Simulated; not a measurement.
# TiNbB2 (Amm2): further runs

Runs on TiNbB2. Level: PBEsol. Tasks: single point.

Program: an electronic-structure code. These are calculated values, not measurements. Logs are shortened: lines on timing, memory, paths and dates and some standing lists are left out, and cuts for length are marked.

## 1. The crystal as given

The structure is orthorhombic, space group Amm2 (No. 38). Conventional cell: a = 3.100 Å, b = 3.297 Å, c = 8.664 Å, α = 90.00°, β = 90.00°, γ = 90.00°. Nb (site symmetry mm2) has 7 B at 2.39 to 2.56 Å as nearest neighbours. Around Ti (site symmetry mm2) lie 7 B at 2.38 to 2.59 Å. Around B (site symmetry mm2) lie 2 B at 1.84 Å. B (site symmetry mm2) is surrounded by 2 B at 1.84 Å.

The cell comes from a database or a generator and needn't be the stable form of this composition.

## 2. Single point, PBEsol, 10.41 Å³/atom (volume scaled by 0.94)

File input.yaml:

```yaml
crystal:
  lattice:
    - [3.0371679385, 0.0, 0.0]
    - [0.0, 1.6147366935, 4.2436608869]
    - [0.0, -1.6147366935, 4.2436608869]
  atoms:
    - { symbol: Nb, position: [0.5, 0.85360459, 0.85360459] }
    - { symbol: Ti, position: [0.0, 0.14451185, 0.14451185] }
    - { symbol: B, position: [0.0, 0.44347223, 0.44347223] }
    - { symbol: B, position: [0.5, 0.55841133, 0.55841133] }
kpoints:
  mp_grid: { grid: [9, 9, 9] }
scf:
  occupations: { method: fermi_dirac, width: 0.05 }
hamiltonian:
  xc: pbesol
  pseudopotentials: { kind: all_electron, lapw: { basis_error: 0.001 } }
output:
  forces: true
  stress: true
  eigenvalues: true
```

Potentials or basis: all-electron LAPW, scalar-relativistic.

The run is started by

```sh
> dft run input.yaml --threads 2 --pin off --max-ram 8192MiB --backend cpu --events-out ev --progress --plain --runs-dir out
```

Standard output:

```text
Warning: RAYON_NUM_THREADS=2 ignored (pool sized by the plan → 2); use --threads N
LAPW: plane waves up to 8.691 Å⁻¹, error target 1.0e-3 eV per atom; small_component_spin mean_spin; B in spheres of 0.902 Å, 5 of its electrons in bands, Dirac shells []; Ti in spheres of 1.281 Å, 12 of its electrons in bands, Dirac shells []; Nb in spheres of 1.281 Å, 31 of its electrons in bands, Dirac shells [] (how accurate: hamiltonian.pseudopotentials.lapw.basis_error, Limitations)
Engine: dft, x86_64-unknown-linux-gnu
Pseudopotentials: kind: all_electron
Pseudopotential: Nb, LAPW, valence charge 31, lapw/all_electron/scalar/gaussian/Nb, Koelling and Harmon's equation, gaussian nucleus
Pseudopotential: Ti, LAPW, valence charge 12, lapw/all_electron/scalar/gaussian/Ti, Koelling and Harmon's equation, gaussian nucleus
Pseudopotential: B, LAPW, valence charge 5, lapw/all_electron/scalar/gaussian/B, Koelling and Harmon's equation, gaussian nucleus
Functional definition: PBEsol
  exchange = pbesol_x
  correlation = pbesol_c
Crystal: 4 atoms, lattice volume = 41.624 Å³
Basis set: ecut = 287.8067830654705 eV, 471 PW (Γ), FFT grids on a1, a2−a3, a3, exchange–correlation at level 2
Bands: 32, of which v1, the nominal top of the filled ones, is band 27 counted from 1 (26 counted from 0)
Symmetry: 4 space group operations
Space group: Amm2 (ITA 38), of the structure as read, at distance tolerance 3.5e-5 Å
k-points: 125 of 729 (time reversal used)
Non-local potential: Nb, projectors of the file, none
Non-local potential: Ti, projectors of the file, none
Non-local potential: B, projectors of the file, none
Initial density: superposition of atomic densities (chi_scale 0.1, normalization cell, long waves kept (reshape's long-wave potential 0.00 eV rms))
Initial wavefunctions: plane waves of lowest kinetic energy (no species holds an atomic orbital)
Functional: x = pbesol(κ = 0.804, μ = 0.12345679012345678), c = pbesol(β = 0.046)
iter 1 solved again at ethr=1.93e-2 eV; its pass at ethr=1.00e-1 eV (dr2=1.02e1 eV) is discarded
SCF iter   1: F=—  HF=-128449.597693 eV  |F-HF|=—  |Δ(HF+E_count)|=         —  Δρ=1.10e-1  dr2=1.02e1  ethr=1.93e-2  ⟨swp⟩=2.0  Hψ=25688  notcnv=0
preconditioner: auto → Kerker (q_TF=auto, 2.840 Å⁻¹)  [metal: Δε(μ)=0.021 eV  Ē_g=7.937 eV  σ=0.050 eV  W_gap=0.11  n_scr=12 (ndim 8)  ℏωp=22.3 eV  f_vac=0.000  D(μ)=1.58/eV (n_scr^D=12)]
SCF iter   2: F=—  HF=-128446.102582 eV  |F-HF|=—  |Δ(HF+E_count)|=    3.50e0  Δρ=3.68e-2  dr2=1.23e0  ethr=1.93e-2  ⟨swp⟩=2.2  Hψ=11396  notcnv=0
SCF iter   3: F=—  HF=-128445.898992 eV  |F-HF|=—  |Δ(HF+E_count)|=         —  Δρ=1.99e-2  dr2=3.26e-1  ethr=2.33e-3  ⟨swp⟩=2.0  Hψ=12500  notcnv=0
the basis was enlarged: its passes take 285.0 KiB over the memory plan, 2 of 2 planned eigensolver slots
SCF iter   4: F=—  HF=-128445.961697 eV  |F-HF|=—  |Δ(HF+E_count)|=   6.27e-2  Δρ=2.12e-2  dr2=4.96e-1  ethr=6.15e-4  ⟨swp⟩=2.8  Hψ=12341  notcnv=0  recentre
iter 5 solved again at ethr=1.16e-5 eV; its pass at ethr=6.15e-4 eV (dr2=6.12e-3 eV) is discarded
SCF iter   5: F=—  HF=-128445.841723 eV  |F-HF|=—  |Δ(HF+E_count)|=   1.20e-1  Δρ=3.69e-3  dr2=6.12e-3  ethr=1.16e-5  ⟨swp⟩=2.0  Hψ=19604  notcnv=0
SCF iter   6: F=—  HF=-128445.841015 eV  |F-HF|=—  |Δ(HF+E_count)|=   7.08e-4  Δρ=1.50e-3  dr2=1.22e-3  ethr=1.15e-5  ⟨swp⟩=2.0  Hψ=11841  notcnv=0
SCF iter   7: F=—  HF=-128445.840902 eV  |F-HF|=—  |Δ(HF+E_count)|=   1.12e-4  Δρ=3.97e-4  dr2=6.24e-5  ethr=2.30e-6  ⟨swp⟩=2.0  Hψ=11841  notcnv=0
SCF iter   8: F=—  HF=-128445.840902 eV  |F-HF|=—  |Δ(HF+E_count)|=   6.96e-7  Δρ=6.56e-5  dr2=2.06e-6  ethr=1.18e-7  ⟨swp⟩=2.0  Hψ=11841  notcnv=0
SCF iter   9: F=—  HF=-128445.840900 eV  |F-HF|=—  |Δ(HF+E_count)|=   1.42e-6  Δρ=1.73e-5  dr2=1.53e-7  ethr=3.89e-9  ⟨swp⟩=2.2  Hψ=11862  notcnv=0
SCF iter  10: F=-128445.840900 eV  HF=-128445.840900 eV  |F-HF|=3.36e-8  |Δ(HF+E_count)|=   2.92e-8  Δρ=4.85e-6  dr2=1.97e-8  ethr=2.89e-10  ⟨swp⟩=2.2  Hψ=11867  notcnv=0
SCF 1 converged in 10 iterations: F = -128445.840900 eV  dr2 = 1.97e-8
SCF converged after 10 iterations
Free energy (F): -128445.840900 eV
Harris-Foulkes:  -128445.840900 eV  (|F-HF|=3.36e-8)
Internal energy: -128445.827369 eV  (E = F + TS)
E sigma→0 (E₀):  -128445.834135 eV
Entropy (-TS):   -0.013531 eV (-3.383 meV/atom)
Fermi energy:    17.823845 eV
--- Per-component energies (eV) ---
  E_band       = -5228.525042
  E_kinetic    = 132251.142158
  E_xc         = -4523.740559
  E_electrostatic = -256173.228968  (all electrons and nuclei)
  E_smearing   = -0.013531  (= −TS)
  E_closure    = 0.000000  (closes the sum)
  E_atoms      = -128410.069662  (free atoms, spherical and without spin; not in F)
  Σ components = -128445.840900   (vs F -128445.840900, Δ=0.00e0)
  Basis errors (estimates in eV, not in F): energy 3.2e-4 per atom: plane waves 3.0e-4 (1.6e-4 summed), levels above the bands 9.5e-42, relativity 7.6e-9, radial functions 2.8e-5, core shells 8.4e-7; eigenvalues (radial functions only) 2.2e-6; not estimated: angular momenta, meshes, grids; target (lapw.basis_error) 1.0e-3; muffin-tin radii B 0.902 Å, Ti 1.281 Å, Nb 1.281 Å
--- Forces (eV/Å), atoms counted from 1 ---
  atom   1  Nb     0.00000000     0.00000000    -0.08844062
  atom   2  Ti     0.00000000     0.00000000     0.04232795
  atom   3  B      0.00000000     0.00000000    -0.10098590
  atom   4  B      0.00000000     0.00000000     0.14712483
  max |Σ_I F_I| component: 2.63e-5 eV/Å
--- Stress (GPa, compression-positive) ---
       11.321029       0.000000       0.000000
        0.000000       9.211377       0.000000
        0.000000       0.000000       9.602104
  P = ⅓ Tr σ = 10.0448 GPa (100.448 kbar)
--- Band table (eV; the first three rows and the last of 125) ---
  k-point 0: bands = ["-416.0069", "-324.1515", "-324.1457", "-324.1383", "-174.0150", "-174.0085", "-174.0062", "-174.0029", "-173.9992", "-153.4416", "-153.4162", "-37.9958", "-36.2093", "-14.5072", "-14.3918", "-14.2466", "-12.3589", "-12.2994", "-12.0504", "6.5450", "11.7517", "14.9943", "15.1874", "15.6816", "15.7892", "17.8581", "18.8872", "19.4750", "20.0176", "20.8173", "20.9480", "21.8453"]
  k-point 1: bands = ["-416.0069", "-324.1515", "-324.1457", "-324.1383", "-174.0150", "-174.0085", "-174.0062", "-174.0029", "-173.9992", "-153.4416", "-153.4162", "-37.9935", "-36.2068", "-14.5022", "-14.4142", "-14.2429", "-12.3750", "-12.3268", "-12.0481", "6.7273", "11.9086", "14.0910", "15.2501", "15.7519", "16.4886", "18.0679", "18.7814", "18.8385", "19.6463", "20.6247", "21.7530", "22.2027"]
  k-point 2: bands = ["-416.0069", "-324.1515", "-324.1457", "-324.1383", "-174.0150", "-174.0085", "-174.0062", "-174.0029", "-173.9992", "-153.4416", "-153.4162", "-37.9876", "-36.2004", "-14.4965", "-14.4648", "-14.2336", "-12.4641", "-12.3446", "-12.0420", "7.1973", "12.2361", "13.2747", "15.4438", "15.5144", "16.8312", "18.3053", "18.3076", "19.0900", "19.1428", "20.1121", "22.1317", "22.3037"]
  k-point 124: bands = ["-416.0069", "-324.1515", "-324.1457", "-324.1383", "-174.0150", "-174.0085", "-174.0062", "-174.0029", "-173.9992", "-153.4410", "-153.4168", "-37.9610", "-36.1586", "-14.5582", "-14.4772", "-14.3766", "-12.5573", "-12.3284", "-12.2683", "9.3921", "10.4214", "13.9140", "14.5837", "16.2261", "16.3212", "17.6865", "17.7820", "17.9528", "18.9312", "20.4583", "21.1056", "21.7455"]
```

It took 35 s on 2 threads of AMD EPYC 7R13 (Zen 3), shared host; peak memory 0.63 GiB.

What came out:

- Free energy: -128445.8409 eV
- Pressure: 10.0 GPa
- Largest force: 0.147 eV/Å
- Band gap on the k mesh: none (metal or under the smearing width)

## 3. Single point, PBEsol, 10.63 Å³/atom (volume scaled by 0.96)

input.yaml: that of step 2 with these lines changed.

```diff
@@ -2,5 +2,5 @@
   lattice:
-    - [3.0371679385, 0.0, 0.0]
-    - [0.0, 1.6147366935, 4.2436608869]
-    - [0.0, -1.6147366935, 4.2436608869]
+    - [3.0585571498, 0.0, 0.0]
+    - [0.0, 1.6261084534, 4.2735468074]
+    - [0.0, -1.6261084534, 4.2735468074]
   atoms:
```

Potentials or basis: all-electron LAPW, scalar-relativistic.

The run is started by

```sh
> dft run input.yaml --threads 2 --pin off --max-ram 8192MiB --backend cpu --events-out ev --progress --plain --runs-dir out
```

Run time: 38 s. Hardware: 2 threads of AMD EPYC 7R13 (Zen 3), shared host; peak memory 0.61 GiB.

Results (log left out):

```yaml
Free_energy: -128445.8799 eV
Pressure: 4.2 GPa
Largest_force: 0.084 eV/Å
Band_gap_on_the_k_mesh: none (metal or under the smearing width)
```

## 4. Single point, PBEsol, 10.85 Å³/atom (volume scaled by 0.98)

input.yaml: that of step 3 with these lines changed.

```diff
@@ -2,5 +2,5 @@
   lattice:
-    - [3.0585571498, 0.0, 0.0]
-    - [0.0, 1.6261084534, 4.2735468074]
-    - [0.0, -1.6261084534, 4.2735468074]
+    - [3.0796513139, 0.0, 0.0]
+    - [0.0, 1.6373233488, 4.3030204754]
+    - [0.0, -1.6373233488, 4.3030204754]
   atoms:
```

The run is started by

```sh
> dft run input.yaml --threads 2 --pin off --max-ram 8192MiB --backend cpu --events-out ev --progress --plain --runs-dir out
```

Run time: 42 s. Hardware: 2 threads of AMD EPYC 7R13 (Zen 3), shared host; peak memory 0.61 GiB.

The run converged. Its results:

* Free energy: -128445.8879 eV
* Pressure: -1.2 GPa
* Largest force: 0.079 eV/Å
* Band gap on the k mesh: none (metal or under the smearing width)

## 5. Single point, PBEsol, 11.07 Å³/atom

input.yaml: that of step 4 with these lines changed.

```diff
@@ -2,5 +2,5 @@
   lattice:
-    - [3.0796513139, 0.0, 0.0]
-    - [0.0, 1.6373233488, 4.3030204754]
-    - [0.0, -1.6373233488, 4.3030204754]
+    - [3.1004604, 0.0, 0.0]
+    - [0.0, 1.64838668, 4.33209582]
+    - [0.0, -1.64838668, 4.33209582]
   atoms:
```

The run is started by

```sh
> dft run input.yaml --threads 2 --pin off --max-ram 8192MiB --backend cpu --events-out ev --progress --plain --runs-dir out
```

It took 34 s on 2 threads of AMD EPYC 7R13 (Zen 3), shared host; peak memory 0.61 GiB.

It converged, with:

```
Free energy            : -128445.8680 eV
Pressure               : -6.0 GPa
Largest force          : 0.154 eV/Å
Band gap on the k mesh : none (metal or under the smearing width)
```

## 6. Single point, PBEsol, 11.29 Å³/atom (volume scaled by 1.02)

input.yaml: that of step 5 with these lines changed.

```diff
@@ -2,5 +2,5 @@
   lattice:
-    - [3.1004604, 0.0, 0.0]
-    - [0.0, 1.64838668, 4.33209582]
-    - [0.0, -1.64838668, 4.33209582]
+    - [3.1209938487, 0.0, 0.0]
+    - [0.0, 1.6593034662, 4.3607860324]
+    - [0.0, -1.6593034662, 4.3607860324]
   atoms:
```

Potentials or basis: all-electron LAPW, scalar-relativistic.

The run is started by

```sh
> dft run input.yaml --threads 2 --pin off --max-ram 8192MiB --backend cpu --events-out ev --progress --plain --runs-dir out
```

Wall time 35 s (2 threads of AMD EPYC 7R13 (Zen 3), shared host); peak memory 0.59 GiB.

Results (log left out):

```yaml
Free_energy: -128445.8229 eV
Pressure: -10.3 GPa
Largest_force: 0.223 eV/Å
Band_gap_on_the_k_mesh: none (metal or under the smearing width)
```

## 7. Single point, PBEsol, 11.51 Å³/atom (volume scaled by 1.04)

input.yaml: that of step 6 with these lines changed.

```diff
@@ -2,5 +2,5 @@
   lattice:
-    - [3.1209938487, 0.0, 0.0]
-    - [0.0, 1.6593034662, 4.3607860324]
-    - [0.0, -1.6593034662, 4.3607860324]
+    - [3.1412606104, 0.0, 0.0]
+    - [0.0, 1.670078466, 4.3891036183]
+    - [0.0, -1.670078466, 4.3891036183]
   atoms:
```

The run is started by

```sh
> dft run input.yaml --threads 2 --pin off --max-ram 8192MiB --backend cpu --events-out ev --progress --plain --runs-dir out
```

It took 36 s on 2 threads of AMD EPYC 7R13 (Zen 3), shared host; peak memory 0.6 GiB.

The run converged. Its results:

```
Free energy            : -128445.7550 eV
Pressure               : -14.2 GPa
Largest force          : 0.287 eV/Å
Band gap on the k mesh : none (metal or under the smearing width)
```

## 8. Single point, PBEsol, 11.73 Å³/atom (volume scaled by 1.06)

input.yaml: that of step 7 with these lines changed.

```diff
@@ -2,5 +2,5 @@
   lattice:
-    - [3.1412606104, 0.0, 0.0]
-    - [0.0, 1.670078466, 4.3891036183]
-    - [0.0, -1.670078466, 4.3891036183]
+    - [3.1612691793, 0.0, 0.0]
+    - [0.0, 1.6807161952, 4.417060446]
+    - [0.0, -1.6807161952, 4.417060446]
   atoms:
```

The run is started by

```sh
> dft run input.yaml --threads 2 --pin off --max-ram 8192MiB --backend cpu --events-out ev --progress --plain --runs-dir out
```

Run time: 39 s. Hardware: 2 threads of AMD EPYC 7R13 (Zen 3), shared host; peak memory 0.6 GiB.

Results (log left out):

```yaml
Free_energy: -128445.6664 eV
Pressure: -17.8 GPa
Largest_force: 0.347 eV/Å
Band_gap_on_the_k_mesh: none (metal or under the smearing width)
```

## 9. For comparison

An earlier run on the cell as given: functional PBEsol; potentials or basis all-electron LAPW, scalar-relativistic; cutoff 276 eV (chosen from the basis error); basis error allowed 0.001 eV/atom; k mesh 9 × 9 × 9; occupations fermi-dirac, width 0.05 eV; no spin polarisation.

* Pressure: -6.0 GPa
* Largest force: 0.154 eV/Å
* Band gap on the k mesh: none (metal or under the smearing width)
* Loewdin charges: Nb +0.43; Ti +0.78; B -0.53, -0.57 e
